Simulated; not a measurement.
# BeSiH (quartet): one geometry, many settings at distance Si1–H3 = 2.094 Å, part 2 of 2

Gaussian basis; the settings change from run to run. Earlier steps stand in the parts before.

## (7) BCCD on ROHF/def2-SVPD

Input file in.yaml:

```yaml
crystal:
  periodic: [false, false, false]
  atoms:
    - {symbol: Si, position_ang: [0.000000, 0.000000, 0.004933]}
    - {symbol: Be, position_ang: [0.000000, 0.000000, 2.084133]}
    - {symbol: H, position_ang: [0.000000, 0.000000, -2.089067]}
basis:
  gaussian: {orbitals: def2-SVPD}
magnetization: {spin_polarized: false, initial_magnetization: 3}
correlation: {method: bccd, electrons: outside_noble_gas}
scf: {lower_state_search: off}
```

Command:

```bash
dft run in.yaml --threads 1 --pin off --events-out ev --progress --plain --max-ram 2393MiB
```

Output:

```text
Functional definition: HF
  name "HF"
  cite "Fock, Z. Phys. 61, 126 (1930) doi:10.1007/BF01340294"
  parent pbe
  exchange = exact_x
  correlation = 0
these checks for a lower state are left out or cut short: stability, starts, cluster_reference, orbital_swaps, neighbouring_geometries, increment
463 factors; integrals over basis functions are off by at most 1.1e-3 eV
mean field evaluation 1: about -8267.2727 eV, gradient 6.3e0 eV
mean field evaluation 2: about -8267.3128 eV, gradient 6.4e0 eV
mean field evaluation 4: about -8268.1276 eV, gradient 2.0e0 eV
mean field evaluation 8: about -8268.4320 eV, gradient 1.0e0 eV
mean field evaluation 16: about -8268.4822 eV, gradient 4.6e-3 eV
mean field -8268.48223738 eV, -303.8611176453 hartree, gradient 3.0e-6 eV, S^2 3.750000; 0 other end points of the search recorded, 0 dependent functions left out
6 core orbitals not correlated: weight in the atoms' cores, before any rotation towards them, 1.000 or more for the frozen orbitals, at most 0.000 for the correlated occupied ones
reference -8268.48223738 eV, -303.8611176453 hartree; 5, 2 occupied and 33, 36 virtual orbitals, 463 factors
second order -2.56789476 eV of doubles, -0.07777048 eV of singles
cycle   1  -3.18020240 eV  change   -5.3e-1 eV  update   8.1e-2
cycle   2  -3.42133710 eV  change   -2.4e-1 eV  update   3.8e-2
cycle   3  -3.44870404 eV  change   -2.7e-2 eV  update   1.6e-2
cycle   4  -3.45241650 eV  change   -3.7e-3 eV  update   8.1e-3
cycle   5  -3.45342187 eV  change   -1.0e-3 eV  update   5.2e-3
cycle   6  -3.45272263 eV  change    7.0e-4 eV  update   3.1e-3
cycle   7  -3.45293532 eV  change   -2.1e-4 eV  update   1.9e-3
cycle   8  -3.45394259 eV  change   -1.0e-3 eV  update   1.0e-3
cycle   9  -3.45343793 eV  change    5.0e-4 eV  update   5.0e-4
cycle  10  -3.45363693 eV  change   -2.0e-4 eV  update   2.4e-4
cycle  11  -3.45358386 eV  change    5.3e-5 eV  update   1.3e-4
cycle  12  -3.45357181 eV  change    1.2e-5 eV  update   6.8e-5
cycle  13  -3.45351348 eV  change    5.8e-5 eV  update   3.7e-5
cycle  14  -3.45350866 eV  change    4.8e-6 eV  update   1.5e-5
cycle  15  -3.45351454 eV  change   -5.9e-6 eV  update   7.0e-6
cycle  16  -3.45351816 eV  change   -3.6e-6 eV  update   3.1e-6
Total energy: -8271.93575554 eV, -303.9880320967 hartree
Checks for a lower state left out: stability, starts, cluster_reference, orbital_swaps, neighbouring_geometries, increment
```

Wall time 0.84 s (1 thread of Arm Neoverse V1, shared host).

From the report: correlation -3.4535 eV; largest double amplitude 0.09.

## (8) CCSDT(Q)/B on ROHF/6-31G

Input file in.yaml:

```yaml
crystal:
  periodic: [false, false, false]
  atoms:
    - {symbol: Si, position_ang: [0.000000, 0.000000, 0.004933]}
    - {symbol: Be, position_ang: [0.000000, 0.000000, 2.084133]}
    - {symbol: H, position_ang: [0.000000, 0.000000, -2.089067]}
basis:
  gaussian: {orbitals: 6-31G, point_charges: [{charge: -0.50, position_ang: [4.581, 0.519, -0.716]}]}
magnetization: {spin_polarized: false, initial_magnetization: 3}
correlation: {method: ccsdt_q_b, electrons: outside_noble_gas}
scf: {omitted_lower_state_checks: [cluster_reference]}
output: {forces: true}
```

Launched as before.

Output:

```text
Functional definition: HF
  name "HF"
  cite "Fock, Z. Phys. 61, 126 (1930) doi:10.1007/BF01340294"
  parent pbe
  exchange = exact_x
  correlation = 0
these checks for a lower state are left out or cut short: cluster_reference
493 factors; integrals over basis functions are off by at most 1.1e-7 eV
mean field evaluation 1: about -8269.4477 eV, gradient 6.0e0 eV
mean field evaluation 2: about -8269.4534 eV, gradient 6.0e0 eV
mean field evaluation 4: about -8270.1827 eV, gradient 2.3e0 eV
mean field evaluation 8: about -8270.5948 eV, gradient 1.0e-1 eV
mean field evaluation 16: about -8270.5754 eV, gradient 7.8e-1 eV
mean field -8270.59465799 eV, -303.9387476709 hartree, gradient 4.3e-6 eV, S^2 3.750000; 2 other end points of the search recorded, 0 dependent functions left out
6 core orbitals not correlated: weight in the atoms' cores, before any rotation towards them, 1.000 or more for the frozen orbitals, at most 0.000 for the correlated occupied ones
reference -8270.59465799 eV, -303.9387476709 hartree; 5, 2 occupied and 13, 16 virtual orbitals, 493 factors
second order -1.44098102 eV of doubles, -0.06015607 eV of singles
cycle   1  -1.92389981 eV  change   -4.2e-1 eV  update   9.2e-2
cycle   2  -2.31040439 eV  change   -3.9e-1 eV  update   5.1e-2
cycle   3  -2.37181946 eV  change   -6.1e-2 eV  update   2.1e-2
cycle   4  -2.39119851 eV  change   -1.9e-2 eV  update   1.3e-2
cycle   5  -2.40180423 eV  change   -1.1e-2 eV  update   8.2e-3
cycle   6  -2.40757781 eV  change   -5.8e-3 eV  update   5.5e-3
cycle   7  -2.40746797 eV  change    1.1e-4 eV  update   3.2e-3
cycle   8  -2.40999828 eV  change   -2.5e-3 eV  update   1.6e-3
cycle   9  -2.41097397 eV  change   -9.8e-4 eV  update   8.1e-4
cycle  10  -2.41048518 eV  change    4.9e-4 eV  update   4.7e-4
cycle  11  -2.41062524 eV  change   -1.4e-4 eV  update   3.0e-4
cycle  12  -2.41062553 eV  change   -2.9e-7 eV  update   1.9e-4
cycle  13  -2.41082399 eV  change   -2.0e-4 eV  update   1.1e-4
cycle  14  -2.41080109 eV  change    2.3e-5 eV  update   5.5e-5
cycle  15  -2.41073994 eV  change    6.1e-5 eV  update   2.9e-5
cycle  16  -2.41073147 eV  change    8.5e-6 eV  update   1.6e-5
cycle  17  -2.41074014 eV  change   -8.7e-6 eV  update   1.0e-5
cycle  18  -2.41074997 eV  change   -9.8e-6 eV  update   5.9e-6
cycle  19  -2.41075134 eV  change   -1.4e-6 eV  update   3.6e-6
cycle  20  -2.41074828 eV  change    3.1e-6 eV  update   2.4e-6
cycle  21  -2.41074444 eV  change    3.8e-6 eV  update   1.3e-6
cycle  22  -2.41074373 eV  change    7.0e-7 eV  update   6.0e-7
perturbative correction -0.00371129 eV, -0.0001363874 hartree
the calculation of the forces begins
Total energy: -8273.00911302 eV, -304.0274772564 hartree
Atom 0 at     0.000000     0.000000     0.004933 Å, force    -0.025566    -0.002896    -2.855629 eV/Å
Atom 1 at     0.000000     0.000000     2.084133 Å, force     0.026660     0.003020     0.573236 eV/Å
Atom 2 at     0.000000     0.000000    -2.089067 Å, force     0.009925     0.001124     2.273095 eV/Å
Dipole moment:     0.092349     0.010463     0.019078 e Å
Checks for a lower state left out: cluster_reference
```

It took 8.5 s on 1 thread of Arm Neoverse V1, shared host.

From the report: correlation -2.4145 eV; T1 0.040; largest double amplitude 0.14.

## (9) CASCI(3,4)/6-31G

Input file in.yaml:

```yaml
crystal:
  periodic: [false, false, false]
  atoms:
    - {symbol: Si, position_ang: [0.000000, 0.000000, 0.004933]}
    - {symbol: Be, position_ang: [0.000000, 0.000000, 2.084133]}
    - {symbol: H, position_ang: [0.000000, 0.000000, -2.089067]}
basis:
  gaussian: {orbitals: 6-31G}
magnetization: {spin_polarized: false, initial_magnetization: 3}
correlation: {active_space: {window: {electrons: 3, orbitals: 4}, fixed_orbitals: true}}
```

Launched as before.

Output:

```text
Functional definition: HF
  name "HF"
  cite "Fock, Z. Phys. 61, 126 (1930) doi:10.1007/BF01340294"
  parent pbe
  exchange = exact_x
  correlation = 0
297 factors; integrals over basis functions are off by at most 2.2e-4 eV
mean field evaluation 1: about -8269.4545 eV, gradient 6.2e0 eV
mean field evaluation 2: about -8269.4595 eV, gradient 6.2e0 eV
mean field evaluation 4: about -8270.1675 eV, gradient 2.2e0 eV
mean field evaluation 8: about -8270.5910 eV, gradient 1.9e-1 eV
mean field -8270.59213087 eV, -303.9386548007 hartree, gradient 7.6e-6 eV, S^2 3.750000; 0 other end points of the search recorded, 0 dependent functions left out
reference -8270.59213087 eV, -303.9386548007 hartree; 11, 8 occupied and 13, 16 virtual orbitals, 297 factors
state -8270.59213087 eV, -303.9386548007 hartree
Total energy: -8270.59213087 eV, -303.9386548007 hartree
```

Wall time 0.21 s (1 thread of Arm Neoverse V1, shared host).

From the report: 2 determinants; active occupations 1.00, 1.00, 1.00, 0.00. With so small a space the active step adds no correlation: the energy is the mean field's.

## (10) BCCD(T)/STO-3G

Input file in.yaml:

```yaml
crystal:
  periodic: [false, false, false]
  atoms:
    - {symbol: Si, position_ang: [0.000000, 0.000000, 0.004933]}
    - {symbol: Be, position_ang: [0.000000, 0.000000, 2.084133]}
    - {symbol: H, position_ang: [0.000000, 0.000000, -2.089067]}
basis:
  gaussian: {orbitals: STO-3G}
magnetization: {spin_polarized: true, initial_magnetization: 3}
hamiltonian: {xc: {name: B3LYP}}
correlation: {method: bccd_t, electrons: valence, diis_vectors: 12}
```

Same command.

Output:

```text
Functional definition: B3LYP
  name "B3LYP"
  cite "Stephens, Devlin, Chabalowski & Frisch, J. Phys. Chem. 98, 11623 (1994) doi:10.1021/j100096a001"
  cite "Becke, Phys. Rev. A 38, 3098 (1988) doi:10.1103/PhysRevA.38.3098"
  cite "Lee, Yang & Parr, Phys. Rev. B 37, 785 (1988) doi:10.1103/PhysRevB.37.785"
  cite "Vosko, Wilk & Nusair, Can. J. Phys. 58, 1200 (1980) doi:10.1139/p80-159"
  parameter a0 = 0.2
  parameter ax = 0.72
  parameter ac = 0.81
  exchange = (1 - a0 - ax)*slater_x + ax*b88_x + a0*exact_x
  correlation = (1 - ac)*vwn_rpa_c + ac*lyp_c
164 factors; integrals over basis functions are off by at most 3.4e-4 eV
mean field evaluation 1: about -8188.9258 eV, gradient 1.5e1 eV
mean field evaluation 2: about -8189.0818 eV, gradient 1.4e1 eV
mean field evaluation 4: about -8190.7955 eV, gradient 6.1e0 eV
mean field evaluation 8: about -8191.3464 eV, gradient 1.7e-1 eV
mean field evaluation 16: about -8191.3487 eV, gradient 1.4e-3 eV
mean field evaluation 32: about -8191.3480 eV, gradient 6.7e-2 eV
mean field -8191.34869800 eV, -301.0265123560 hartree, gradient 7.6e-7 eV, S^2 3.768952; 2 other end points of the search recorded, 0 dependent functions left out
5 core orbitals not correlated, not the lowest: weight in the atoms' cores, before any rotation towards them, 0.999 or more for the frozen orbitals, at most 0.000 for the correlated occupied ones
reference -8172.93065285 eV, -300.3496616810 hartree; 6, 3 occupied and 4, 7 virtual orbitals, 164 factors
second order -1.86880381 eV of doubles, -0.11387211 eV of singles
cycle   1  -2.43114173 eV  change   -4.4e-1 eV  update   1.0e-1
cycle   2  -2.73296787 eV  change   -3.0e-1 eV  update   5.0e-2
cycle   3  -2.84343374 eV  change   -1.1e-1 eV  update   3.1e-2
cycle   4  -2.88307577 eV  change   -4.0e-2 eV  update   2.2e-2
cycle   5  -2.91765944 eV  change   -3.5e-2 eV  update   1.4e-2
cycle   6  -2.90044782 eV  change    1.7e-2 eV  update   7.8e-3
cycle   7  -2.90563534 eV  change   -5.2e-3 eV  update   4.5e-3
cycle   8  -2.90249521 eV  change    3.1e-3 eV  update   2.7e-3
cycle   9  -2.90482745 eV  change   -2.3e-3 eV  update   1.4e-3
cycle  10  -2.90279096 eV  change    2.0e-3 eV  update   8.0e-4
cycle  11  -2.90255031 eV  change    2.4e-4 eV  update   3.8e-4
cycle  12  -2.90250920 eV  change    4.1e-5 eV  update   1.4e-4
cycle  13  -2.90246504 eV  change    4.4e-5 eV  update   7.4e-5
cycle  14  -2.90255971 eV  change   -9.5e-5 eV  update   3.8e-5
cycle  15  -2.90244367 eV  change    1.2e-4 eV  update   2.3e-5
cycle  16  -2.90250982 eV  change   -6.6e-5 eV  update   1.4e-5
cycle  17  -2.90251484 eV  change   -5.0e-6 eV  update   6.3e-6
perturbative correction -0.12893655 eV, -0.0047383308 hartree
Total energy: -8175.96210424 eV, -300.4610654648 hartree
```

Wall time 1.4 s (1 thread of Arm Neoverse V1, shared host).

From the report: ⟨S²⟩ of the determinant 3.769 (pure quartet: 3.75); correlation -3.0315 eV; largest double amplitude 0.19.

## (11) All runs side by side


```csv
level,correlated,functions,energy (eV),from FCI (meV),time
HF (ROHF)/def2-SVPD,,44,-8268.4822,,0.42 s
"CASSCF(3,6)/6-31G (mean of several states)",,24,-8269.0336,,0.96 s
CCSDT/6-31G (on r2SCAN orbitals),valence,24,-8272.9833,,3.6 s
"CASSCF(7,5)/6-31G",,24,-8270.5930,2402.9,0.42 s
BCCD on UHF/6-31G,all,24,-8272.9817,,4.4 s
BCCD on ROHF/def2-SVPD,outside noble gas,44,-8271.9358,,0.84 s
CCSDT(Q)/B on ROHF/6-31G (beside a point charge),outside noble gas,24,-8273.0091,,8.5 s
"CASCI(3,4)/6-31G",,24,-8270.5921,2403.8,0.21 s
BCCD(T)/STO-3G (on B3LYP orbitals),valence,15,-8175.9621,,1.4 s
```

## (12) Outcome

What follows sums up all 2 parts.

| quantity | value |
| --- | --- |
| runs | 9 |
| quickest | CASCI(3,4)/6-31G, 0.21 s |
| slowest | CCSDT(Q)/B on ROHF/6-31G (beside a point charge), 8.5 s |

Total energies in different bases, with other cores or another treatment of relativity can't be set against each other. CCSDT(Q)/B on ROHF/6-31G (beside a point charge) took 41 times as long as CASCI(3,4)/6-31G; the jobs differ in more than the method. Hartree-Fock, CASSCF and CASCI lack dynamic correlation by design.
